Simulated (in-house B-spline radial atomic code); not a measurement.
# K⁺: ionisation energy by several methods

How far do functionals differ on the ionisation energy of K⁺? Each run solves K⁺ and then the next ion ([Ne] 3s2 3p5).

Method: Dirac-Coulomb, several functionals; spherical all-electron atom at the radial basis limit. Code: in-house B-spline radial atomic code version 1.

**1. The atom as given**

```
element       : potassium (Z = 19)
charge        : +1
electrons     : 18
configuration : [Ne] 3s2 3p6
nucleus       : Fermi, rms radius 3.435 fm
```

The outer shells:

[Ne] 3s2 3p6
```
[Ne] core
3s [↑↓]
3p [↑↓][↑↓][↑↓]
```

**2. BP86, a GGA**

Input settings:

```ini
Z = 19
electrons = 18.0
configuration = [Ne] 3s2 3p6
hamiltonian = dirac
method = b88,p86
spin_polarised = False
nucleus = fermi
rms_radius = 3.4349
mass_number = 39
atomic_mass = 38.96370648482
speed_of_light = 137.035999084
```

**3. exchange-only LDA**

Settings: those of step 2 with these lines changed.

```diff
@@ -4,3 +4,3 @@
 hamiltonian = dirac
-method = b88,p86
+method = lda,
 spin_polarised = False
```

**4. AM05, a GGA**

Settings: those of step 3 with these lines changed.

```diff
@@ -4,3 +4,3 @@
 hamiltonian = dirac
-method = lda,
+method = am05
 spin_polarised = False
```

**5. RPBE, a GGA**

Settings: those of step 4 with these lines changed.

```diff
@@ -4,3 +4,3 @@
 hamiltonian = dirac
-method = am05
+method = rpbe,pbe
 spin_polarised = False
```

**6. OLYP, a GGA**

Settings: those of step 5 with these lines changed.

```diff
@@ -4,3 +4,3 @@
 hamiltonian = dirac
-method = rpbe,pbe
+method = optx,lyp
 spin_polarised = False
```

**7. PW91, a GGA**

Settings: those of step 6 with these lines changed.

```diff
@@ -4,3 +4,3 @@
 hamiltonian = dirac
-method = optx,lyp
+method = pw91,pw91
 spin_polarised = False
```

Before running: The tabulated ionisation energy is 31.625 ± 0.00019 eV (measured; NIST Atomic Spectra Database). What does each method give, and which comes nearest?

As calculated:

| method | rung | total energy (hartree) | ΔSCF (eV) | with Breit, QED, recoil (eV) | −ε highest (eV) | corrected ΔSCF less tabulated (eV) |
| --- | --- | --- | --- | --- | --- | --- |
| exchange-only LDA | LDA | -598.9280 | 30.462 | 30.456 | 23.375 (3p3/2) | -1.169 |
| BP86 | GGA | -602.2030 | 32.010 | 32.005 | 24.871 (3p3/2) | +0.380 |
| AM05 | GGA | -600.5506 | 31.851 | 31.846 | 24.714 (3p3/2) | +0.221 |
| RPBE | GGA | -602.0919 | 31.914 | 31.909 | 24.771 (3p3/2) | +0.284 |
| OLYP | GGA | -602.1970 | 32.006 | 32.001 | 24.842 (3p3/2) | +0.376 |
| PW91 | GGA | -602.1383 | 32.007 | 32.002 | 24.862 (3p3/2) | +0.377 |

**Reading.** Against the tabulated ionisation energy, 31.625 ± 0.00019 eV (measured; NIST Atomic Spectra Database), the best here is AM05 (+0.221 eV) and the worst exchange-only LDA (-1.169 eV, or 3.7 %). Open shells are averaged (over orientations, and over spins where the run is restricted), while tables refer to the lowest levels. For the semilocal functionals minus the highest level recovers only 77 to 78 % of their own ΔSCF value, a mark of self-interaction.

**Sources of the measured values.**

NIST Atomic Spectra Database reports: ionisation energy of K⁺ 31.625 eV.

Run times: 6 timed runs behind this needed 1.5 s of wall time each, on one thread (processor not recorded).
